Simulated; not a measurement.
# SnTe3: a listed cell, distorted in several ways, part 2 of 2

A set of self-consistent runs on SnTe3 under random distortions, swapped elements, distortions that keep the symmetry, other functionals, to map its energy surface near the listed cell.

DFT PBEsol, scalar-relativistic, plane waves, PAW. The steps go on from the part before.

## (7) Substitution of an element, cell strained: Te → O

Input file input.yaml:

```yaml
crystal:
  lattice:
    - [0.0, 3.0336187954, 3.0336187954]
    - [3.0336187954, 0.0, 3.0336187954]
    - [3.0336187954, 3.0336187954, 0.0]
  atoms:
    - { symbol: Sn, position: [0.0, 0.0, 0.0] }
    - { symbol: O, position: [0.25, 0.25, 0.25] }
    - { symbol: O, position: [0.75, 0.75, 0.75] }
    - { symbol: O, position: [0.5, 0.5, 0.5] }
basis:
  ecutwfc: 420
kpoints:
  mp_grid: { grid: [12, 12, 12] }
hamiltonian:
  xc: pbesol
scf:
  occupations: { method: gaussian, width: 0.1 }
output:
  forces: true
  stress: true
  eigenvalues: true
  write_density: true
  write_potential: true
  elf: true
  volumetric_format: npy
```

Launch:

```bash
$ dft run input.yaml --threads 1 --pin off --max-ram 1331MiB --backend cpu --events-out ev --progress --plain --runs-dir out
```

Log, cut to the lines that bear on the results:

```text
Warning: RAYON_NUM_THREADS=1 ignored (pool sized by the plan → 1); use --threads N
[...]
Pseudopotentials: kind: paw
Pseudopotential: Sn, paw, valence charge 14, recommended cutoff 420 eV (normal), Sn.paw
Pseudopotential: O, paw, valence charge 6, recommended cutoff 420 eV (normal), O.paw
Functional definition: PBEsol
[...]
Crystal: 4 atoms, lattice volume = 55.836 Å³
Basis set: ecut = 420 eV, 1067 PW (Γ), exchange–correlation on 60×60×60 points (8 copies of the dense FFT grid, shifted against one another)
Bands: 20, of which v1, the nominal top of the filled ones, is band 16 counted from 1 (15 counted from 0)
Symmetry: 48 space group operations
Space group: Fm-3m (ITA 225), of the structure as read, at distance tolerance 3.8e-5 Å
k-points: 72 of 1728
[...]
SCF iter   1: F=—  HF=-7622.434932 eV  |F-HF|=—  |Δ(HF+E_count)|=         —  Δρ=3.20e-2  dr2=7.06e-1  ethr=1.77e-3  ⟨swp⟩=5.7  Hψ=6695  notcnv=0
[...]
SCF converged after 7 iterations
Free energy (F): -7622.366342 eV
[...]
E sigma→0 (E₀):  -7622.345822 eV
Entropy (-TS):   -0.041039 eV (-10.260 meV/atom)
Fermi energy:    5.443531 eV
[...]
--- Forces (eV/Å), atoms counted from 1 ---
  atom   1  Sn    -0.00000000     0.00000000     0.00000000
  atom   2  O     -0.00000000    -0.00000000    -0.00000000
  atom   3  O     -0.00000000     0.00000000     0.00000000
  atom   4  O      0.00000000    -0.00000000    -0.00000000
[...]
--- Stress (GPa, compression-positive) ---
      -28.280818       0.000000      -0.000000
        0.000000     -28.280818       0.000000
        0.000000       0.000000     -28.280818
  P = ⅓ Tr σ = -28.2808 GPa (-282.808 kbar)
--- Band table (eV; the first three rows and the last of 72) ---
  k-point 0: bands = ["-15.2436", "-15.2436", "-15.2436", "-15.2344", "-15.2344", "-11.8754", "-10.1674", "-9.5438", "2.1849", "3.4281", "3.4281", "3.4281", "3.6811", "3.6811", "3.6811", "4.7627", "4.7627", "4.7627", "11.5673", "11.5673"]
[...]
```

It took 2.2 s on 1 thread of an x86-64 CPU, shared host; peak memory 0.41 GiB.

Axes a, b and c in the maps are those of this run's conventional cell (a, b, c = 6.067, 6.067, 6.067 Å).

Density in a lattice plane of the grid's cell (edges 6.07 and 6.07 Å, at 0.000 of the third edge), which holds Sn and O.

Ten even steps from ' ' (0.06 e/Å³) to '@' (16.69 e/Å³):
```
**==::              ..::--::..              ::==
....                    ..                    ..
                                                
                                                
                                                
                                                
                                                
..                    ......                    
--::..              ::==**==::              ..::
==--..              --##@@##--              ..--
--::..              ::==**==::              ..::
..                    ......                    
                                                
                                                
                                                
                                                
                                                
....                    ..                    ..
**==::              ..::--::..              ::==
@@##--              ..--==--..              --##
```
Columns run along the first of these edges and rows up along the second, over one cell in 24 and 20 even steps from the bottom left corner. Atoms in the plane (fractional): Sn at (0.00, 0.00), Sn at (0.50, 0.50), O at (0.00, 0.50), O at (0.50, 0.00).

ELF in the same plane.

Ten even steps from ' ' (0.00) to '@' (0.82):
```
    ..----..  ..==%%@@@@##@@@@%%==..  ..----..  
..::----::..    ::**@@@@@@@@@@**::    ..::----::
------::....      ::==**##**==::      ....::----
::::......          ....::....          ......::
                                                
::....          ......::::::......          ....
##**==::      ....::----------::....      ::==**
@@@@@@**::    ..::----::..::----::..    ::**@@@@
##@@@@%%==..  ..----..      ..----..  ..==%%@@@@
--##@@@@++..  ::----          ----::  ..++@@@@##
##@@@@%%==..  ..----..      ..----..  ..==%%@@@@
@@@@@@**::    ..::----::..::----::..    ::**@@@@
##**==::      ....::----------::....      ::==**
::....          ......::::::......          ....
                                                
::::......          ....::....          ......::
------::....      ::==**##**==::      ....::----
..::----::..    ::**@@@@@@@@@@**::    ..::----::
    ..----..  ..==%%@@@@##@@@@%%==..  ..----..  
      ----::  ..++@@@@##--##@@@@++..  ::----    
```
Columns run along the first of these edges and rows up along the second, over one cell in 24 and 20 even steps from the bottom left corner. Atoms in the plane (fractional): Sn at (0.00, 0.00), Sn at (0.50, 0.50), O at (0.00, 0.50), O at (0.50, 0.00).

Both are smooth fields of the valence electrons: close to the nuclei they are not physical.

Outside the cores ELF peaks at 0.83 in the shell around O, 0.7 Å from O.

## (8) Changed: n_extra_bands 4, chi_scale 0.0

input.yaml: that of step 7 with these lines changed.

```diff
@@ -18,9 +18,7 @@
   occupations: { method: gaussian, width: 0.1 }
+  n_extra_bands: 4
+  initial_density: { chi_scale: 0.0 }
 output:
   forces: true
+  eigenvalues: true
   stress: true
-  eigenvalues: true
-  write_density: true
-  write_potential: true
-  elf: true
-  volumetric_format: npy
```

Launch:

```bash
$ dft run input.yaml --threads 1 --pin off --max-ram 1331MiB --backend cpu --events-out ev --progress --plain --runs-dir out
```

Log, cut to the lines that bear on the results:

```text
Warning: RAYON_NUM_THREADS=1 ignored (pool sized by the plan → 1); use --threads N
scf.n_extra_bands = 4 over 16 filled bands (N_el = 32.0): the run solves 20 bands
[...]
Pseudopotentials: kind: paw
Pseudopotential: Sn, paw, valence charge 14, recommended cutoff 420 eV (normal), Sn.paw
Pseudopotential: O, paw, valence charge 6, recommended cutoff 420 eV (normal), O.paw
Functional definition: PBEsol
[...]
Crystal: 4 atoms, lattice volume = 55.836 Å³
Basis set: ecut = 420 eV, 1067 PW (Γ), exchange–correlation on 60×60×60 points (8 copies of the dense FFT grid, shifted against one another)
Bands: 20, of which v1, the nominal top of the filled ones, is band 16 counted from 1 (15 counted from 0)
Symmetry: 48 space group operations
Space group: Fm-3m (ITA 225), of the structure as read, at distance tolerance 3.8e-5 Å
k-points: 72 of 1728
[...]
SCF converged after 8 iterations
Free energy (F): -7622.366342 eV
[...]
E sigma→0 (E₀):  -7622.345822 eV
Entropy (-TS):   -0.041039 eV (-10.260 meV/atom)
Fermi energy:    5.443584 eV
[...]
--- Forces (eV/Å), atoms counted from 1 ---
  atom   1  Sn    -0.00000000     0.00000000     0.00000000
  atom   2  O     -0.00000000    -0.00000000     0.00000000
  atom   3  O      0.00000000    -0.00000000     0.00000000
  atom   4  O      0.00000000    -0.00000000    -0.00000000
[...]
--- Stress (GPa, compression-positive) ---
      -28.280654       0.000000      -0.000000
        0.000000     -28.280654       0.000000
       -0.000000       0.000000     -28.280654
  P = ⅓ Tr σ = -28.2807 GPa (-282.807 kbar)
--- Band table (eV; the first three rows and the last of 72) ---
  k-point 0: bands = ["-15.2437", "-15.2437", "-15.2437", "-15.2345", "-15.2345", "-11.8754", "-10.1673", "-9.5438", "2.1849", "3.4282", "3.4282", "3.4282", "3.6811", "3.6811", "3.6811", "4.7628", "4.7628", "4.7628", "11.5673", "11.5673"]
[...]
```

Wall time 1.8 s (1 thread of an x86-64 CPU, shared host); peak memory 0.4 GiB.

| run | ending | energy change | pressure (GPa) | gap (eV) | force (eV/Å) | cycles | time |
| --- | --- | --- | --- | --- | --- | --- | --- |
| step 7 | converged | 0 | -28.3 | 0.00 | 0.00 | 7 | 2.2 s |
| variant | converged | 0.0 meV/atom | -28.3 | 0.00 | 0.00 | 8 | 1.8 s |

With the changed start the energy agrees within 0.5 meV/atom.

## (9) A random distortion, cell strained

The change: strain xx, yy, zz, yz, xz, xy = +2.2, +2.1, +2.7, +0.5, +0.5, -0.2 %; atoms moved by 0.25 Å root mean square, at most 0.30 Å.

Input file input.yaml:

```yaml
crystal:
  lattice:
    - [0.0108886376, 3.9602206552, 3.9847393958]
    - [3.9633096304, 0.0118925545, 3.9837354789]
    - [3.9375939118, 3.9335010197, 0.0376082731]
  atoms:
    - { symbol: Sn, position: [-0.0173028259, -0.0137702627, -0.0156349588] }
    - { symbol: Te, position: [0.2957290819, 0.2290972747, 0.2578317236] }
    - { symbol: Te, position: [0.7770044253, 0.7799516811, 0.7022430611] }
    - { symbol: Te, position: [0.4445693187, 0.5047213069, 0.5555601741] }
basis:
  ecutwfc: 420
kpoints:
  mp_grid: { grid: [8, 8, 8] }
hamiltonian:
  xc: pbesol
scf:
  occupations: { method: gaussian, width: 0.1 }
output:
  forces: true
  stress: true
  eigenvalues: true
```

Launch:

```bash
$ dft run input.yaml --threads 1 --pin off --max-ram 1331MiB --backend cpu --events-out ev --progress --plain --runs-dir out
```

Log, cut to the lines that bear on the results:

```text
Warning: RAYON_NUM_THREADS=1 ignored (pool sized by the plan → 1); use --threads N
[...]
Pseudopotentials: kind: paw
Pseudopotential: Sn, paw, valence charge 14, recommended cutoff 420 eV (normal), Sn.paw
Pseudopotential: Te, paw, valence charge 16, recommended cutoff 420 eV (normal), Te.paw
Functional definition: PBEsol
[...]
Crystal: 4 atoms, lattice volume = 123.295 Å³
Basis set: ecut = 420 eV, 2419 PW (Γ), exchange–correlation on 80×80×80 points (8 copies of the dense FFT grid, shifted against one another)
Bands: 38, of which v1, the nominal top of the filled ones, is band 31 counted from 1 (30 counted from 0)
Symmetry: 1 space group operations
Space group: P1 (ITA 1), of the structure as read, at distance tolerance 5.0e-5 Å
k-points: 260 of 512 (time reversal used)
[...]
SCF iter   1: F=—  HF=-26653.759053 eV  |F-HF|=—  |Δ(HF+E_count)|=         —  Δρ=2.68e-3  dr2=9.79e-3  ethr=1.77e-3  ⟨swp⟩=8.2  Hψ=43657  notcnv=0  defer=5
[...]
SCF iter   8: F=-26653.752649 eV  HF=-26653.752649 eV  |F-HF|=4.06e-9  |Δ(HF+E_count)|=   5.22e-8  Δρ=1.64e-6  dr2=6.10e-9  ethr=1.61e-10  ⟨swp⟩=10.6  Hψ=44655  notcnv=0
[...]
SCF converged after 8 iterations
Free energy (F): -26653.752649 eV
[...]
E sigma→0 (E₀):  -26653.746495 eV
Entropy (-TS):   -0.012309 eV (-3.077 meV/atom)
Fermi energy:    9.587566 eV
[...]
--- Forces (eV/Å), atoms counted from 1 ---
  atom   1  Sn     0.13960456     0.01489396    -0.13963507
  atom   2  Te    -0.11349453    -0.18748424     0.31097628
  atom   3  Te    -0.16430773     0.40463480     0.19975945
  atom   4  Te     0.13818951    -0.23204527    -0.37109211
[...]
--- Stress (GPa, compression-positive) ---
       -3.574017       0.295543       0.054043
        0.295543      -4.198464       0.271828
        0.054043       0.271828      -2.807510
  P = ⅓ Tr σ = -3.5267 GPa (-35.267 kbar)
--- Band table (eV; the first three rows and the last of 260) ---
[...]
```

It took 41 s on 1 thread of an x86-64 CPU, shared host; peak memory 1.1 GiB.

Sizes of the forces (eV/Å): Sn1 0.20, Te2 0.38, Te3 0.48, Te4 0.46.

## (10) Summary of results

What follows sums up all 2 parts.

```
step                                               case  energy (meV/atom)  pressure (GPa)  largest force (eV/Å)  gap on the mesh (eV)
   2                    a change within the space group               +0.0            -1.4                  0.00                  0.00
   3                   functional and cell changed: PBE                n/a             3.5                  0.00                  0.00
   7  substitution of an element, cell strained: Te → O                n/a           -28.3                  0.00                  0.00
   9                 a random distortion, cell strained             +40.1*            -3.5                  0.48                  0.00
```

Energies are counted from step 2, with the smearing taken to zero; a star marks another k mesh, which can shift energies by itself, so starred rows don't rank against the others. Other atoms or functionals have another zero of energy (n/a). A gap of 0.00 means none on the mesh at this level.

In words: Among the distorted cells of the listed formula and level the largest force, 0.48 eV/Å, acts on Te3 in step 9. The distorted cells of the listed formula and level show no gap on the mesh. Spin-orbit coupling is left out for Te.
